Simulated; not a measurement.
# YVO4 (I4_1/amd): band structure with LDA

Aim: the band structure of YVO4 with LDA.

Everything below comes from runs of the program. Logs are shortened: lines on timing, memory, paths and dates and some standing lists are left out, and cuts for length are marked.

## 1. Starting point

The structure is tetragonal, space group I4_1/amd (No. 141). The conventional cell has a = 7.100 Å, b = 7.100 Å, c = 6.270 Å, α = 90.00°, β = 90.00°, γ = 90.00°. Around Y (site symmetry -4m2) lie 8 O at 2.29 to 2.58 Å. Around V (site symmetry -4m2) lie 4 O at 1.64 Å. O (site symmetry m) is surrounded by 1 V at 1.64 Å.

## 2. Band structure, LDA, collinear spin, ferromagnetic start

The input, input.yaml:

```yaml
crystal:
  lattice:
    - [-3.55, 3.55, 3.135]
    - [3.55, -3.55, 3.135]
    - [3.55, 3.55, -3.135]
  atoms:
    - { symbol: "Y", position: [0.75, 0.25, 0.5] }
    - { symbol: "Y", position: [0.0, 0.0, 0.0] }
    - { symbol: V, position: [0.25, 0.75, 0.5], spin: 2.0 }
    - { symbol: V, position: [0.5, 0.5, 0.0], spin: 2.0 }
    - { symbol: O, position: [0.65, 0.84, 0.19] }
    - { symbol: O, position: [0.59, 0.9, 0.69] }
    - { symbol: O, position: [0.65, 0.46, 0.81] }
    - { symbol: O, position: [0.21, 0.9, 0.31] }
    - { symbol: O, position: [0.1, 0.79, 0.69] }
    - { symbol: O, position: [0.16, 0.35, 0.81] }
    - { symbol: O, position: [0.1, 0.41, 0.31] }
    - { symbol: O, position: [0.54, 0.35, 0.19] }
hamiltonian:
  xc: lda
  pseudopotentials: { kind: paw }
magnetization:
  spin_polarized: true
kpoints:
  mp_grid: { grid: [6, 6, 6] }
  band_path:
    path:
      - [[0.0, 0.0, 0.0], [0.0, 0.0, 0.5], [-0.5, 0.5, 0.5], [0.0, 0.0, 0.0], [0.4449657806, 0.4449657806, -0.4449657806], [0.25, 0.25, 0.25], [0.0, 0.5, 0.0], [-0.4449657806, 0.5550342194, 0.4449657806], [-0.5, 0.5, 0.5]]
      - [[0.0, 0.0, 0.5], [0.25, 0.25, 0.25]]
    npoints: 10
scf:
  occupations: { method: fermi_dirac, width: 0.05 }
  n_extra_bands: 30
output:
  forces: true
  stress: true
  eigenvalues: true
  fatbands: true
```

Potentials or basis: built-in PAW.

Launch:

```sh
$ dft run input.yaml --threads 4 --pin off --max-ram 11264MiB --backend cpu --events-out ev --progress --plain --runs-dir out
```

The program printed:

```text
Warning: RAYON_NUM_THREADS=4 ignored (pool sized by the plan → 4); use --threads N
scf.n_extra_bands = 30 over 48 filled bands (N_el = 96.0): the run solves 78 bands
Engine: dft, x86_64-unknown-linux-gnu
Pseudopotentials: kind: paw
Pseudopotential: Y, paw, valence charge 11, recommended cutoff 420 eV (normal), Y.paw
Pseudopotential: V, paw, valence charge 13, recommended cutoff 420 eV (normal), V.paw
Pseudopotential: O, paw, valence charge 6, recommended cutoff 420 eV (normal), O.paw
Functional definition: SPW92
  exchange = slater_x
  correlation = pw_c
Crystal: 12 atoms, lattice volume = 158.035 Å³
Basis set: ecut = 420 eV, 3063 PW (Γ)
Bands: 78, of which v1, the nominal top of the filled ones, is band 48 counted from 1 (47 counted from 0)
Symmetry: 16 space group operations
Space group: I41/amd (ITA 141), of the structure as read, at distance tolerance 5.4e-5 Å
Magnetic group: BNS 141.551 (UNI 1211), of the structure as read, at distance tolerance 5.4e-5 Å
k-points: 30 of 216
Non-local potential: Y, projectors of the file, l = 0: 3, l = 1: 2, l = 2: 2, l = 3: 1
Non-local potential: V, projectors of the file, l = 0: 3, l = 1: 2, l = 2: 3, l = 3: 1
Non-local potential: O, projectors of the file, l = 0: 2, l = 1: 2, l = 2: 1
PAW form: soft (Blöchl's): semilocal exchange-correlation on the pseudo side does not see the compensation charge
PAW frozen core: Y, regenerated for the run's functional, and the local potential with it (the file was generated under x = pbe(κ = 0.804, μ = 0.2195149727645171), c = pbe(β = 0.06672455060314922))
PAW frozen core: V, regenerated for the run's functional, and the local potential with it (the file was generated under x = pbe(κ = 0.804, μ = 0.2195149727645171), c = pbe(β = 0.06672455060314922))
PAW frozen core: O, regenerated for the run's functional, and the local potential with it (the file was generated under x = pbe(κ = 0.804, μ = 0.2195149727645171), c = pbe(β = 0.06672455060314922))
PAW one-centre angular grid: Y, 590 points (default); XC on 64 Gauss nodes
PAW one-centre angular grid: V, 590 points (default); XC on 64 Gauss nodes
PAW one-centre angular grid: O, 110 points (default); XC on 64 Gauss nodes
Initial density: superposition of atomic densities (chi_scale 0.1, normalization cell, long waves kept (reshape's long-wave potential 0.01 eV rms))
Starting moments: Σ|m| = 4 μB on 2 of 12 sites
Initial wavefunctions: pseudopotential atomic-orbital guess
Functional: x = slater, c = lda
SCF iter   1: F=—  HF=-17673.187485 eV  |F-HF|=—  |Δ(HF+E_count)|=         —  Δρ=8.40e-2 (↑8.40e-2 ↓5.53e-2)  dr2=8.79e0  dr2_m=5.25e0  M=0.000 μB ∫|m|=0.167 μB  β_m=0.30  ethr=3.10e-3  ⟨swp⟩=5.1  Hψ=16225  notcnv=0  defer=600
Mixer restart at iter 1: flushing history
preconditioner: auto → Resta (q_TF=auto, 2.511 Å⁻¹)  ε∞=3.3  [insulator: Δε(μ)=3.983 eV  Ē_g=16.814 eV  σ=0.050 eV  W_gap=1.00  n_scr=46 (ndim 8)  ℏωp=25.8 eV  f_vac=0.000  D(μ)=0.00/eV (n_scr^D=0)  ε∞_Penn≈3.3]
spin=Collinear: Resta preconditioning applied to the charge; magnetization (m = ρ↑ − ρ↓) channel mixes plain (no charge-response kernel on spin).
SCF iter   2: F=—  HF=-17667.893196 eV  |F-HF|=—  |Δ(HF+E_count)|=    5.29e0  Δρ=4.81e-2 (↑4.48e-2 ↓4.81e-2)  dr2=2.15e0  dr2_m=2.56e0  M=0.000 μB ∫|m|=0.171 μB  β_m=0.47  ethr=3.10e-3  ⟨swp⟩=2.8  Hψ=7933  notcnv=0  defer=1556
SCF iter   3: F=—  HF=-17668.997043 eV  |F-HF|=—  |Δ(HF+E_count)|=    1.10e0  Δρ=2.22e-2 (↑1.29e-2 ↓2.22e-2)  dr2=7.95e-1  dr2_m=3.55e-1  M=0.000 μB ∫|m|=0.099 μB  β_m=0.63  ethr=2.24e-3  ⟨swp⟩=3.0  Hψ=7509  notcnv=0  defer=1556
SCF iter   4: F=—  HF=-17669.715522 eV  |F-HF|=—  |Δ(HF+E_count)|=   7.18e-1  Δρ=3.78e-3 (↑3.32e-3 ↓3.78e-3)  dr2=7.60e-2  dr2_m=3.45e-4  M=0.000 μB ∫|m|=0.022 μB  β_m=0.68  ethr=8.28e-4  ⟨swp⟩=3.2  Hψ=8380  notcnv=0  defer=1551
SCF iter   5: F=—  HF=-17669.695321 eV  |F-HF|=—  |Δ(HF+E_count)|=   2.02e-2  Δρ=1.23e-3 (↑1.23e-3 ↓1.06e-3)  dr2=9.11e-3  dr2_m=5.33e-5  M=0.000 μB ∫|m|=0.009 μB  β_m=0.75  ethr=7.92e-5  ⟨swp⟩=2.1  Hψ=6567  notcnv=0  defer=1548
SCF iter   6: F=—  HF=-17669.696481 eV  |F-HF|=—  |Δ(HF+E_count)|=   1.16e-3  Δρ=6.98e-4 (↑6.59e-4 ↓6.98e-4)  dr2=3.47e-3  dr2_m=7.68e-6  M=0.000 μB ∫|m|=0.002 μB  β_m=0.87  ethr=9.49e-6  ⟨swp⟩=2.0  Hψ=5885  notcnv=0  defer=1548
SCF iter   7: F=—  HF=-17669.697068 eV  |F-HF|=—  |Δ(HF+E_count)|=   5.87e-4  Δρ=2.36e-4 (↑2.15e-4 ↓2.36e-4)  dr2=3.62e-4  dr2_m=2.09e-7  M=0.000 μB ∫|m|=0.000 μB  β_m=0.94  ethr=3.62e-6  ⟨swp⟩=2.0  Hψ=7571  notcnv=0  defer=1548
SCF iter   8: F=—  HF=-17669.697085 eV  |F-HF|=—  |Δ(HF+E_count)|=   1.77e-5  Δρ=3.23e-5 (↑3.23e-5 ↓2.66e-5)  dr2=6.03e-6  dr2_m=2.39e-8  M=0.000 μB ∫|m|=0.000 μB  β_m=0.97  ethr=3.77e-7  ⟨swp⟩=2.7  Hψ=6871  notcnv=0  defer=1548
SCF iter   9: F=—  HF=-17669.697086 eV  |F-HF|=—  |Δ(HF+E_count)|=   6.40e-7  Δρ=4.76e-6 (↑2.62e-6 ↓4.76e-6)  dr2=1.09e-7  dr2_m=4.00e-9  M=0.000 μB ∫|m|=0.000 μB  β_m=0.98  ethr=6.28e-9  ⟨swp⟩=3.0  Hψ=7819  notcnv=0  defer=1548
SCF iter  10: F=—  HF=-17669.697086 eV  |F-HF|=—  |Δ(HF+E_count)|=   1.50e-8  Δρ=1.36e-6 (↑1.36e-6 ↓8.05e-7)  dr2=8.33e-9  dr2_m=1.63e-10  M=0.000 μB ∫|m|=0.000 μB  β_m=0.99  ethr=1.13e-10  ⟨swp⟩=2.6  Hψ=7556  notcnv=0  defer=1548
SCF iter  11: F=-17669.697086 eV  HF=-17669.697086 eV  |F-HF|=8.11e-10  |Δ(HF+E_count)|=  2.29e-10  Δρ=4.21e-7 (↑3.13e-7 ↓4.21e-7)  dr2=9.58e-10  dr2_m=5.20e-12  M=0.000 μB ∫|m|=0.000 μB  ethr=8.68e-12  ⟨swp⟩=7.9  Hψ=25335  notcnv=0
SCF 1 converged in 11 iterations: F = -17669.697086 eV  dr2 = 9.58e-10
WARN: the starting moments were not kept: the SCF closed with an absolute magnetisation of 3.1e-6 μB, where they sum to 4 μB in size (2 sites). That is at most 0.1 of that sum. Measured as dr2_m measures the in/out step, that magnetisation stands 1.1e-12 eV from none, at or under the dr2_threshold of 1.0e-7 eV: it is no larger than a step whose dr2_m would equal this threshold. The system may hold no moment; this SCF shows only that its start led to no more than that. To try another start: raise the starting moments (crystal.atoms[].spin, magnetization.per_species, magnetization.initial_magnetization, or on a non-collinear deck that types none of these the spinor_matrix: blocks that start its atoms; where the total moment is fixed, keep their sum and leave initial_magnetization as it is; typed ones take the place of any that the run laid by itself, positive ones on a crystal's lanthanoids without a Hubbard term where scf.initial_density.shell_occupations: [] is typed) or, if the notice of its spin-set hold's release reads "site moments contracting" or "site moments show no strong build", lengthen the hold (scf.mixing.spin_hold: { on: { confirm: 4 } }). Each may lead to a state that holds a moment. A second SCF, from the converged charge density, with the starting moments and any scf.initial_density.shell_occupations laid on it anew, would have followed, and was not run: the deck does not ask for one (magnetization.retry_lost_moments is false, the default). To let it run, set magnetization.retry_lost_moments: true and run the deck again, where that key's refused combinations let it; where memory then withholds it, that run's warning says so.
NSCF: frozen V_eff on 92 k-points
SCF converged after 11 iterations
Magnetization: 0.0000 μB (48.0000 up, 48.0000 down)
Absolute magnetization: 0.0000 μB (∫|ρ↑−ρ↓|, with the PAW one-centre terms)
Spin contamination: 0.0000 ħ² per cell (⟨S²⟩ above its minimum at these occupations)
Per-site moments (μB) at R_I (Å): [(-2.7647160218395058e-8, 0.9440330841991185), (-2.7647160239932145e-8, 0.9440330841991185), (-3.60032986832335e-7, 0.6783513586780174), (-3.6003298676978646e-7, 0.6783513586780174), (1.8626930537717888e-7, 0.6783513586780174), (1.862693054415833e-7, 0.6783513586780174), (1.8626930539843822e-7, 0.6783513586780175), (1.8626930550209438e-7, 0.6783513586780178), (1.8626930533805094e-7, 0.6783513586780175), (1.8626930538664045e-7, 0.6783513586780175), (1.8626930539279854e-7, 0.6783513586780178), (1.862693053248376e-7, 0.6783513586780178)]
Free energy (F): -17669.697086 eV
Harris-Foulkes:  -17669.697086 eV  (|F-HF|=8.11e-10)
Internal energy: -17669.697086 eV  (E = F + TS)
E sigma→0 (E₀):  -17669.697086 eV
Fermi energy:    7.803729 eV
--- Per-component energies (eV) ---
  E_band       = -866.323387
  E_kinetic    = 2683.942523
  E_local      = -7487.454115  (includes V_loc(G=0)·N_el)
  E_nonlocal   = 415.982973
  E_hartree    = 2897.378779
  E_xc         = -1182.940140
  E_vxc        = -1473.838614  (∫ρ·V_xc dr)
  E_paw        = -8746.196383  (= ΣΔE_a)
  E_vpaw       = -799.735676  (= ΣTr[D̂ρ^β])
  E_aug_tail   = 0.020675  (compensation charges beyond the density's cutoff)
  E_ewald      = -6252.558240
  E_core_change = 2.126843  (= ΣΔE_core)
  E_smearing   = -0.000000  (= −TS)
  E_closure    = -0.000000  (closes the sum)
  Σ components = -17669.697086   (vs F -17669.697086, Δ=0.00e0)
--- Forces (eV/Å), atoms counted from 1 ---
  atom   1  Y      0.00000000     0.00000000    -0.00000000
  atom   2  Y     -0.00000000     0.00000000     0.00000000
  atom   3  V     -0.00000000    -0.00000000     0.00000000
  atom   4  V      0.00000000     0.00000000    -0.00000000
  atom   5  O      1.86077281    -0.00000000     2.48908849
  atom   6  O     -0.00000000     1.86077281     2.48908849
  atom   7  O     -1.86077281     0.00000000     2.48908849
  atom   8  O      0.00000000    -1.86077281     2.48908849
  atom   9  O      1.86077281    -0.00000000    -2.48908849
  atom  10  O      0.00000000    -1.86077281    -2.48908849
  atom  11  O     -1.86077281    -0.00000000    -2.48908849
  atom  12  O     -0.00000000     1.86077281    -2.48908849
  max |Σ_I F_I| component: 4.44e-16 eV/Å
--- Stress (GPa, compression-positive) ---
        2.388341       0.000000       0.000000
        0.000000       2.388341      -0.000000
        0.000000      -0.000000       5.503819
  P = ⅓ Tr σ = 3.4268 GPa (34.268 kbar)
--- Band table (eV; the first three rows and the last of 60) ---
  k-point 0 ↑: bands = ["-56.4412", "-56.4405", "-33.8737", "-33.8518", "-30.9410", "-30.9403", "-30.8359", "-30.8359", "-30.8294", "-30.8294", "-14.2671", "-14.2671", "-14.1293", "-14.0057", "-13.9792", "-13.9792", "-10.4081", "-9.7218", "-9.4007", "-9.3082", "-9.3082", "-9.2647", "-9.0215", "-9.0215", "1.8692", "2.1164", "2.1181", "2.3050", "2.3050", "2.6759", "3.0321", "3.0444", "3.2963", "3.2963", "3.5361", "3.6582", "3.6582", "3.7690", "3.8598", "4.8552", "4.8552", "4.8599", "5.5537", "5.5537", "5.6526", "5.7437", "5.7437", "6.2169", "9.2979", "10.3869", "10.4856", "10.5712", "11.2473", "11.7269", "11.7269", "12.0253", "12.1681", "12.1681", "12.4363", "13.2268", "13.4053", "13.4053", "13.4411", "13.5408", "13.6813", "14.0010", "14.0010", "15.4886", "15.9852", "17.5742", "17.5742", "18.2849", "18.2849", "19.2699", "19.6541", "19.7384", "19.7465", "19.7596"]
  k-point 1 ↑: bands = ["-56.4412", "-56.4406", "-33.8723", "-33.8532", "-30.9410", "-30.9403", "-30.8354", "-30.8354", "-30.8298", "-30.8298", "-14.2722", "-14.2534", "-14.0964", "-14.0720", "-14.0063", "-13.9399", "-10.3126", "-9.7043", "-9.4416", "-9.3380", "-9.2970", "-9.2389", "-9.1059", "-9.0173", "1.9111", "2.1380", "2.1829", "2.2980", "2.4444", "2.6030", "2.9132", "3.0142", "3.1410", "3.4233", "3.5009", "3.6522", "3.7168", "3.7919", "3.9649", "4.8327", "4.9315", "4.9632", "5.4172", "5.4490", "5.6462", "5.6810", "5.6956", "6.1516", "9.4819", "10.3394", "10.3483", "10.6533", "11.2449", "11.6411", "11.6442", "11.9982", "12.2541", "12.3152", "12.5238", "13.0924", "13.2457", "13.3763", "13.4785", "13.5006", "13.8104", "13.8123", "14.1982", "15.5692", "16.0389", "17.4125", "17.6064", "17.8047", "18.3744", "18.9956", "19.4759", "19.7600", "19.8148", "19.9043"]
  k-point 2 ↑: bands = ["-56.4411", "-56.4407", "-33.8683", "-33.8573", "-30.9409", "-30.9405", "-30.8342", "-30.8342", "-30.8310", "-30.8310", "-14.2638", "-14.2130", "-14.1551", "-14.0728", "-14.0288", "-13.9312", "-10.0605", "-9.6631", "-9.4627", "-9.4129", "-9.3672", "-9.3274", "-9.1402", "-9.0240", "2.0465", "2.2354", "2.3317", "2.3707", "2.4648", "2.6256", "2.6980", "2.7617", "3.0320", "3.5240", "3.5554", "3.6578", "3.7534", "3.9734", "4.1183", "4.6542", "5.0875", "5.1224", "5.2389", "5.2776", "5.4382", "5.5828", "5.7273", "5.9887", "9.9029", "10.1350", "10.2752", "10.7950", "11.3800", "11.4650", "11.5517", "11.6285", "12.3031", "12.3235", "12.7237", "13.1154", "13.1663", "13.2292", "13.4247", "13.5629", "13.6877", "14.2426", "14.3814", "15.6466", "16.0121", "16.1697", "17.7042", "18.2035", "18.3242", "19.1508", "19.2319", "19.7826", "19.9509", "20.2833"]
  k-point 29 ↓: bands = ["-56.4409", "-56.4409", "-33.8627", "-33.8627", "-30.9406", "-30.9406", "-30.8368", "-30.8368", "-30.8285", "-30.8285", "-14.2895", "-14.2895", "-14.0736", "-14.0736", "-13.9610", "-13.9610", "-10.0281", "-10.0281", "-9.3687", "-9.3687", "-9.2618", "-9.2618", "-9.0707", "-9.0707", "2.1586", "2.1586", "2.2771", "2.2771", "2.5306", "2.5306", "3.3246", "3.3246", "3.3347", "3.3347", "3.5514", "3.5514", "4.0011", "4.0011", "4.1565", "4.1565", "5.0835", "5.0835", "5.0916", "5.0916", "5.1069", "5.1069", "5.4097", "5.4097", "10.3655", "10.3655", "10.8315", "10.8315", "11.7932", "11.7932", "11.8253", "11.8253", "12.3788", "12.3788", "12.7399", "12.7399", "13.1402", "13.1402", "13.4300", "13.4300", "13.5767", "13.5767", "15.2903", "15.2903", "16.2286", "16.2286", "17.2776", "17.2776", "17.5475", "17.5475", "20.1979", "20.1979", "20.2680", "20.2680"]
```

It took 37 s on 4 threads of Intel Xeon Platinum 8375C at 2.90GHz (Ice Lake), shared host; peak memory 1.3 GiB.

What came out:

```
Free energy             : -17669.6971 eV
Pressure                : 3.4 GPa
Largest force           : 3.108 eV/Å
Band gap on the k mesh  : 3.08 eV, direct
Band gap along the path : 3.08 eV, direct
Net moment              : 0.00 μB per cell
Absolute moment         : 0.00 μB per cell
```

Forces in eV/Å, atoms in the order of the input:
```
Y    0.000  0.000  0.000
Y    0.000  0.000  0.000
V    0.000  0.000  0.000
V    0.000  0.000  0.000
O    1.861  0.000  2.489
O    0.000  1.861  2.489
O   -1.861  0.000  2.489
O    0.000 -1.861  2.489
O    1.861  0.000 -2.489
O    0.000 -1.861 -2.489
O   -1.861  0.000 -2.489
O    0.000  1.861 -2.489
```

Stress tensor (GPa, compression positive):
```
2.39 0.00 0.00
0.00 2.39 0.00
0.00 0.00 5.50
```

Levels at the corners of the path, in eV from the valence-band top:
Spin up:
| point | band 44 | band 45 | band 46 | band 47 | band 48 | band 49 | band 50 | band 51 | band 52 | band 53 |
| --- | --- | --- | --- | --- | --- | --- | --- | --- | --- | --- |
| Γ | -0.66 | -0.56 | -0.47 | -0.47 | 0.00 | 3.08 | 4.17 | 4.27 | 4.35 | 5.03 |
| X | -0.95 | -0.80 | -0.80 | -0.39 | -0.39 | 3.84 | 3.84 | 4.38 | 4.38 | 5.12 |
| M | -1.13 | -1.11 | -1.11 | -0.81 | -0.81 | 4.15 | 4.15 | 4.61 | 4.61 | 5.58 |
| Γ | -0.66 | -0.56 | -0.47 | -0.47 | 0.00 | 3.08 | 4.17 | 4.27 | 4.35 | 5.03 |
| Z | -1.11 | -1.11 | -0.95 | -0.72 | -0.72 | 4.10 | 4.21 | 4.53 | 4.63 | 5.29 |
| P | -1.08 | -0.88 | -0.88 | -0.40 | -0.40 | 3.95 | 3.95 | 4.40 | 4.40 | 4.90 |
| N | -1.18 | -0.89 | -0.77 | -0.29 | -0.24 | 4.00 | 4.06 | 4.08 | 4.36 | 5.19 |
| Z1 | -1.11 | -1.11 | -0.95 | -0.72 | -0.72 | 4.10 | 4.21 | 4.53 | 4.63 | 5.29 |
| M | -1.13 | -1.11 | -1.11 | -0.81 | -0.81 | 4.15 | 4.15 | 4.61 | 4.61 | 5.58 |
| X | -0.95 | -0.80 | -0.80 | -0.39 | -0.39 | 3.84 | 3.84 | 4.38 | 4.38 | 5.12 |
| P | -1.08 | -0.88 | -0.88 | -0.40 | -0.40 | 3.95 | 3.95 | 4.40 | 4.40 | 4.90 |
Spin down:
```csv
point,band 44,band 45,band 46,band 47,band 48,band 49,band 50,band 51,band 52,band 53
Γ,-0.66,-0.56,-0.47,-0.47,0.00,3.08,4.17,4.27,4.35,5.03
X,-0.95,-0.80,-0.80,-0.39,-0.39,3.84,3.84,4.38,4.38,5.12
M,-1.13,-1.11,-1.11,-0.81,-0.81,4.15,4.15,4.61,4.61,5.58
Γ,-0.66,-0.56,-0.47,-0.47,0.00,3.08,4.17,4.27,4.35,5.03
Z,-1.11,-1.11,-0.95,-0.72,-0.72,4.10,4.21,4.53,4.63,5.29
P,-1.08,-0.88,-0.88,-0.40,-0.40,3.95,3.95,4.40,4.40,4.90
N,-1.18,-0.89,-0.77,-0.29,-0.24,4.00,4.06,4.08,4.36,5.19
Z1,-1.11,-1.11,-0.95,-0.72,-0.72,4.10,4.21,4.53,4.63,5.29
M,-1.13,-1.11,-1.11,-0.81,-0.81,4.15,4.15,4.61,4.61,5.58
X,-0.95,-0.80,-0.80,-0.39,-0.39,3.84,3.84,4.38,4.38,5.12
P,-1.08,-0.88,-0.88,-0.40,-0.40,3.95,3.95,4.40,4.40,4.90
```

Caveat: the pressure holds a Pulay correction of +0.8 GPa for the finite cutoff; the PAW data sets come from PBE, with cores solved anew for the run's functional, which leaves a small shift of forces and pressure; forces of over 1 eV/Å show positions far from the minimum, so gaps and moduli don't describe the material at rest; the starting moments weren't kept.
